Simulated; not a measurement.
# C3H9BFNO: single points with varied inputs, part 2 of 2

Gaussian basis; the settings change from run to run. Earlier steps stand in the parts before.

## (6) B3LYP5/cc-pVTZ-DK

Options: charge -1, multiplicity 2, density fitting with def2-universal-jkfit, high accuracy.

Input file in.yaml:

```yaml
crystal:
  periodic: [false, false, false]
  atoms:
    - {symbol: C, position_ang: [-0.512014, -1.672680, -0.160411]}
    - {symbol: C, position_ang: [0.062749, -0.495143, 0.599744]}
    - {symbol: C, position_ang: [1.383741, -0.819881, 1.259715]}
    - {symbol: O, position_ang: [0.289441, 0.591261, -0.296351]}
    - {symbol: B, position_ang: [-0.692129, 1.473625, -0.614651]}
    - {symbol: N, position_ang: [-0.453515, 2.510534, -1.526717]}
    - {symbol: F, position_ang: [-1.912723, 1.371647, -0.054114]}
    - {symbol: H, position_ang: [0.176974, -1.985182, -0.949154]}
    - {symbol: H, position_ang: [-0.676692, -2.519063, 0.510515]}
    - {symbol: H, position_ang: [-1.468224, -1.409876, -0.617195]}
    - {symbol: H, position_ang: [-0.655835, -0.178529, 1.364260]}
    - {symbol: H, position_ang: [1.774415, 0.051081, 1.788744]}
    - {symbol: H, position_ang: [1.263151, -1.635403, 1.976077]}
    - {symbol: H, position_ang: [2.117381, -1.123671, 0.508970]}
    - {symbol: H, position_ang: [0.436034, 2.636004, -1.972416]}
    - {symbol: H, position_ang: [-1.155756, 3.182675, -1.772617]}
basis:
  gaussian: {orbitals: cc-pVTZ-DK, fitting: {mean_field: def2-universal-jkfit}}
total_charge: -1
magnetization: {spin_polarized: true, initial_magnetization: 1}
hamiltonian: {xc: {name: B3LYP5}}
accuracy: high
output: {forces: true}
```

Command:

```sh
dft run in.yaml --threads 2 --pin off --events-out ev --progress --plain --max-ram 20480MiB --backend cuda --devices 0, --max-vram 18GiB
```

What it wrote, cut to the lines that bear on the results:

```text
Functional definition: B3LYP5
  name "B3LYP5"
  cite "Stephens, Devlin, Chabalowski & Frisch, J. Phys. Chem. 98, 11623 (1994) doi:10.1021/j100096a001"
  cite "Becke, Phys. Rev. A 38, 3098 (1988) doi:10.1103/PhysRevA.38.3098"
  cite "Lee, Yang & Parr, Phys. Rev. B 37, 785 (1988) doi:10.1103/PhysRevB.37.785"
  cite "Vosko, Wilk & Nusair, Can. J. Phys. 58, 1200 (1980) doi:10.1139/p80-159"
[...]
693 factors; integrals over basis functions are off by at most 9.1e-1 eV
[...]
mean field -10194.90559399 eV, -374.6558702241 hartree, gradient 2.3e-8 eV, S^2 0.750304; 3 other end points of the search recorded, 0 dependent functions left out
[...]
reference -10194.90564466 eV, -374.6558720861 hartree; 29, 28 occupied and 307, 308 virtual orbitals, 693 factors
Total energy: -10194.90564466 eV, -374.6558720861 hartree
Relativity: scalar
[...]
Atom 6 at    -1.912723     1.371647    -0.054114 Å, force    -0.595157    -0.106780     0.298358 eV/Å
Atom 7 at     0.176974    -1.985182    -0.949154 Å, force    -0.017083    -0.040114    -0.014542 eV/Å
Atom 8 at    -0.676692    -2.519063     0.510515 Å, force    -0.013075    -0.277648     0.231118 eV/Å
Atom 9 at    -1.468224    -1.409876    -0.617195 Å, force    -0.164012     0.102757    -0.100372 eV/Å
Atom 10 at    -0.655835    -0.178529     1.364260 Å, force     0.036561    -0.058844     0.024955 eV/Å
Atom 11 at     1.774415     0.051081     1.788744 Å, force     0.033107     0.232708     0.109152 eV/Å
Atom 12 at     1.263151    -1.635403     1.976077 Å, force    -0.034638    -0.238359     0.186048 eV/Å
Atom 13 at     2.117381    -1.123671     0.508970 Å, force     0.040660    -0.028552     0.002591 eV/Å
Atom 14 at     0.436034     2.636004    -1.972416 Å, force     0.563864     0.122611    -0.318216 eV/Å
Atom 15 at    -1.155756     3.182675    -1.772617 Å, force    -0.318357     0.388924    -0.188050 eV/Å
Dipole moment:    -0.041626    -0.087943     0.002023 e Å
```

Wall time 7.5 s (1 × H100 (card shared with other runs) with 2 threads of AMD EPYC 7R13, shared host); peak host memory 0.97 GiB.

Largest force 0.674 eV/Å, ⟨S²⟩ 0.750.

## (7) CAM-B3LYP/cc-pVDZ

This run has relativity set to none, high accuracy, the search for lower states set to full.

Edit in.yaml of step 6 so:

```diff
@@ -20,7 +20,5 @@
 basis:
-  gaussian: {orbitals: cc-pVTZ-DK, fitting: {mean_field: def2-universal-jkfit}}
-total_charge: -1
-magnetization: {spin_polarized: true, initial_magnetization: 1}
-hamiltonian: {xc: {name: B3LYP5}}
+  gaussian: {orbitals: cc-pVDZ}
+hamiltonian: {xc: {name: CAM-B3LYP}, pseudopotentials: {relativity: none}}
 accuracy: high
-output: {forces: true}
+scf: {lower_state_search: full}
```

Command:

```sh
dft run in.yaml --threads 2 --pin off --events-out ev --progress --plain --max-ram 20480MiB --backend cpu
```

What it wrote, cut to the lines that bear on the results:

```text
Functional definition: CAM-B3LYP
  name "CAM-B3LYP"
  cite "Yanai, Tew & Handy, Chem. Phys. Lett. 393, 51 (2004) doi:10.1016/j.cplett.2004.06.011"
  cite "Iikura, Tsuneda, Yanai & Hirao, J. Chem. Phys. 115, 3540 (2001) doi:10.1063/1.1383587"
  cite "Becke, Phys. Rev. A 38, 3098 (1988) doi:10.1103/PhysRevA.38.3098"
  cite "Lee, Yang & Parr, Phys. Rev. B 37, 785 (1988) doi:10.1103/PhysRevB.37.785"
  cite "Vosko, Wilk & Nusair, Can. J. Phys. 58, 1200 (1980) doi:10.1139/p80-159"
[...]
  # Exact exchange under (alpha + beta erf(omega r))/r, Becke's under what is left of 1/r.
[...]
3491 factors; integrals over basis functions are off by at most 2.6e-8 eV
615 factors; integrals over basis functions are off by at most 2.5e-9 eV
[...]
mean field -10188.53763015 eV, -374.4218518692 hartree, gradient 3.8e-8 eV, S^2 0.000000; 0 other end points of the search recorded, 0 dependent functions left out
reference -10188.53765431 eV, -374.4218527569 hartree; 28, 28 occupied and 115, 115 virtual orbitals, 3491 factors
Total energy: -10188.53765431 eV, -374.4218527569 hartree
```

Wall time 16 s (2 threads of AMD EPYC 7R13, shared host); peak memory 0.91 GiB.

## (8) wB97/6-31G

Edit in.yaml of step 7 so:

```diff
@@ -20,5 +20,4 @@
 basis:
-  gaussian: {orbitals: cc-pVDZ}
-hamiltonian: {xc: {name: CAM-B3LYP}, pseudopotentials: {relativity: none}}
-accuracy: high
-scf: {lower_state_search: full}
+  gaussian: {orbitals: 6-31G}
+hamiltonian: {xc: {name: wB97}}
+output: {forces: true}
```

Same command.

What it wrote, cut to the lines that bear on the results:

```text
Functional definition: wB97
  name "wB97"
  cite "Chai & Head-Gordon, J. Chem. Phys. 128, 084106 (2008) doi:10.1063/1.2834918"
  cite "Becke, J. Chem. Phys. 107, 8554 (1997) doi:10.1063/1.475007"
[...]
  # The coefficients of nought are those of the uniform gas.
[...]
      + integral(e_c_pw_opposite_spin*poly(b97_u_opposite, 1, cos1, cos2, cos3, cos4))
1077 factors; integrals over basis functions are off by at most 2.0e-4 eV
468 factors; integrals over basis functions are off by at most 1.3e-5 eV
[...]
mean field -10187.94965201 eV, -374.4002440710 hartree, gradient 2.8e-5 eV, S^2 0.000000; 0 other end points of the search recorded, 0 dependent functions left out
[...]
reference -10187.94964417 eV, -374.4002437829 hartree; 28, 28 occupied and 53, 53 virtual orbitals, 1077 factors
Total energy: -10187.94964417 eV, -374.4002437829 hartree
[...]
Atom 6 at    -1.912723     1.371647    -0.054114 Å, force    -1.845665    -0.255547     0.912484 eV/Å
Atom 7 at     0.176974    -1.985182    -0.949154 Å, force     0.085398    -0.007954    -0.085159 eV/Å
Atom 8 at    -0.676692    -2.519063     0.510515 Å, force    -0.021890    -0.098349     0.078625 eV/Å
Atom 9 at    -1.468224    -1.409876    -0.617195 Å, force    -0.133430     0.041226    -0.060228 eV/Å
Atom 10 at    -0.655835    -0.178529     1.364260 Å, force    -0.110291     0.049329     0.085681 eV/Å
Atom 11 at     1.774415     0.051081     1.788744 Å, force     0.042843     0.106551     0.040929 eV/Å
Atom 12 at     1.263151    -1.635403     1.976077 Å, force    -0.017023    -0.108052     0.092406 eV/Å
Atom 13 at     2.117381    -1.123671     0.508970 Å, force     0.063920    -0.014024    -0.101627 eV/Å
Atom 14 at     0.436034     2.636004    -1.972416 Å, force     0.177142    -0.056928    -0.029119 eV/Å
Atom 15 at    -1.155756     3.182675    -1.772617 Å, force    -0.158660     0.101350    -0.021435 eV/Å
Dipole moment:     0.115779     0.033733    -0.095181 e Å
```

It took 5.5 s on 2 threads of AMD EPYC 7R13, shared host.

Largest force 2.075 eV/Å, dipole 0.74 D.

## (9) BLYP/def2-mTZVP

Options: a grid of angular degree 11, D3(BJ) dispersion, high accuracy.

Edit in.yaml of step 8 so:

```diff
@@ -20,4 +20,4 @@
 basis:
-  gaussian: {orbitals: 6-31G}
-hamiltonian: {xc: {name: wB97}}
-output: {forces: true}
+  gaussian: {orbitals: def2-mTZVP, final_grid: {core_spheres: 5, valence_spheres: 4, degree: 11}}
+hamiltonian: {xc: {name: BLYP}, dispersion: d3bj}
+accuracy: high
```

The command is unchanged.

What it wrote:

```text
Functional definition: BLYP
  name "BLYP"
  cite "Becke, Phys. Rev. A 38, 3098 (1988) doi:10.1103/PhysRevA.38.3098"
  cite "Lee, Yang & Parr, Phys. Rev. B 37, 785 (1988) doi:10.1103/PhysRevB.37.785"
  parameter beta = 0.0042
  parameter a = 0.04918
  parameter b = 0.132
  parameter c = 0.2533
  parameter d = 0.349
  exchange = b88_x(beta = beta)
  correlation = lyp_c(a = a, b = b, c = c, d = d)
3521 factors; integrals over basis functions are off by at most 1.8e-8 eV
mean field evaluation 1: about -10167.3691 eV, gradient 1.1e2 eV
mean field evaluation 2: about -10115.7527 eV, gradient 1.8e2 eV
mean field evaluation 4: about -10191.9276 eV, gradient 2.2e1 eV
mean field evaluation 8: about -10192.7008 eV, gradient 1.1e0 eV
mean field evaluation 16: about -10192.7042 eV, gradient 2.8e-4 eV
mean field -10192.70420462 eV, -374.5749706569 hartree, gradient 8.4e-8 eV, S^2 0.000000; 0 other end points of the search recorded, 0 dependent functions left out
reference -10192.70432801 eV, -374.5749751912 hartree; 28, 28 occupied and 137, 137 virtual orbitals, 3521 factors
Total energy: -10193.33848292 eV, -374.5982799545 hartree
```

It took 8 s on 2 threads of AMD EPYC 7R13, shared host; peak memory 0.68 GiB.

## (10) SVWN5/aug-cc-pVDZ

This run has multiplicity 3.

Edit in.yaml of step 9 so:

```diff
@@ -20,4 +20,5 @@
 basis:
-  gaussian: {orbitals: def2-mTZVP, final_grid: {core_spheres: 5, valence_spheres: 4, degree: 11}}
-hamiltonian: {xc: {name: BLYP}, dispersion: d3bj}
-accuracy: high
+  gaussian: {orbitals: aug-cc-pVDZ}
+magnetization: {spin_polarized: true, initial_magnetization: 2}
+hamiltonian: {xc: {name: SVWN5}}
+output: {forces: true}
```

The command is unchanged.

What it wrote, cut to the lines that bear on the results:

```text
Functional definition: SVWN5
  name "SVWN5"
  cite "Dirac, Proc. Camb. Phil. Soc. 26, 376 (1930) doi:10.1017/S0305004100016108"
  cite "Slater, Phys. Rev. 81, 385 (1951) doi:10.1103/PhysRev.81.385"
  cite "Vosko, Wilk & Nusair, Can. J. Phys. 58, 1200 (1980) doi:10.1139/p80-159"
[...]
2064 factors; their error is unknown
[...]
mean field -10105.52266358 eV, -371.3711081172 hartree, gradient 3.7e-5 eV, S^2 2.002687; 6 other end points of the search recorded, 0 dependent functions left out
[...]
reference -10105.52272572 eV, -371.3711104007 hartree; 29, 27 occupied and 213, 215 virtual orbitals, 2064 factors
Total energy: -10105.52272572 eV, -371.3711104007 hartree
Atom 0 at    -0.512014    -1.672680    -0.160411 Å, force    -0.109935     0.223710    -0.342401 eV/Å
Atom 1 at     0.062749    -0.495143     0.599744 Å, force     1.213460     0.139383     0.178142 eV/Å
[...]
Atom 6 at    -1.912723     1.371647    -0.054114 Å, force     0.171876    -0.089343    -0.101451 eV/Å
Atom 7 at     0.176974    -1.985182    -0.949154 Å, force     0.357529    -0.066575    -0.338926 eV/Å
Atom 8 at    -0.676692    -2.519063     0.510515 Å, force     0.003152    -0.294359     0.563228 eV/Å
Atom 9 at    -1.468224    -1.409876    -0.617195 Å, force    -0.485032     0.180920    -0.234246 eV/Å
Atom 10 at    -0.655835    -0.178529     1.364260 Å, force    -0.671173     0.293249     0.251997 eV/Å
Atom 11 at     1.774415     0.051081     1.788744 Å, force     0.162930     0.493498     0.227895 eV/Å
Atom 12 at     1.263151    -1.635403     1.976077 Å, force    -0.174444    -0.454900     0.315279 eV/Å
Atom 13 at     2.117381    -1.123671     0.508970 Å, force     0.399681    -0.159759    -0.339715 eV/Å
Atom 14 at     0.436034     2.636004    -1.972416 Å, force     1.892023     0.252302    -0.972484 eV/Å
Atom 15 at    -1.155756     3.182675    -1.772617 Å, force    -1.427366     1.291035    -0.468607 eV/Å
Dipole moment:     0.144041    -0.973096     0.552744 e Å
```

Run time: 23 s. Hardware: 2 threads of AMD EPYC 7R13, shared host; peak memory 0.69 GiB.

Largest force 2.142 eV/Å, dipole 5.42 D, ⟨S²⟩ 2.003.

## (11) The runs in one table

| level | charge | multiplicity | geometry | functions | energy (eV) | time |
| --- | --- | --- | --- | --- | --- | --- |
| B2PLYP/def2-SVPD | 0 | 1 | relaxed | 218 | -10176.238 | 30 s |
| BLYP/6-31++G** | 0 | 1 | relaxed | 187 | -10189.719 | 8 s |
| RPBE/STO-3G | 0 | 1 | relaxed | 44 | -10058.101 | 4.7 s |
| r2SCAN0/ANO-RCC-VTZP | 0 | 1 | shaken | 336 | -10193.203 | 5.5 s |
| B3LYP5/cc-pVTZ-DK | -1 | 2 | relaxed | 336 | -10194.906 | 7.5 s |
| CAM-B3LYP/cc-pVDZ | 0 | 1 | relaxed | 143 | -10188.538 | 16 s |
| wB97/6-31G | 0 | 1 | relaxed | 81 | -10187.950 | 5.5 s |
| BLYP/def2-mTZVP | 0 | 1 | relaxed | 165 | -10193.338 | 8 s |
| SVWN5/aug-cc-pVDZ | 0 | 3 | relaxed | 242 | -10105.523 | 23 s |

## (12) Results

This closing draws on all 2 parts.

| quantity | value |
| --- | --- |
| runs | 9 |
| quickest | RPBE/STO-3G, 4.7 s |
| slowest | B2PLYP/def2-SVPD, 30 s |
| spread of total energies, same state and geometry | 135.2 eV |
| dipole, same state and geometry | 0.28 to 0.75 D |

B2PLYP/def2-SVPD took 6 times as long as RPBE/STO-3G. The jobs differ in tasks and options as well as level. The totals spread over 135 eV; they can't be compared across methods or bases. At the PBE0-D4/def2-TZVP geometry and in the same state, runs without warnings or point charges leave forces up to 3.00 eV/Å (RPBE/STO-3G).
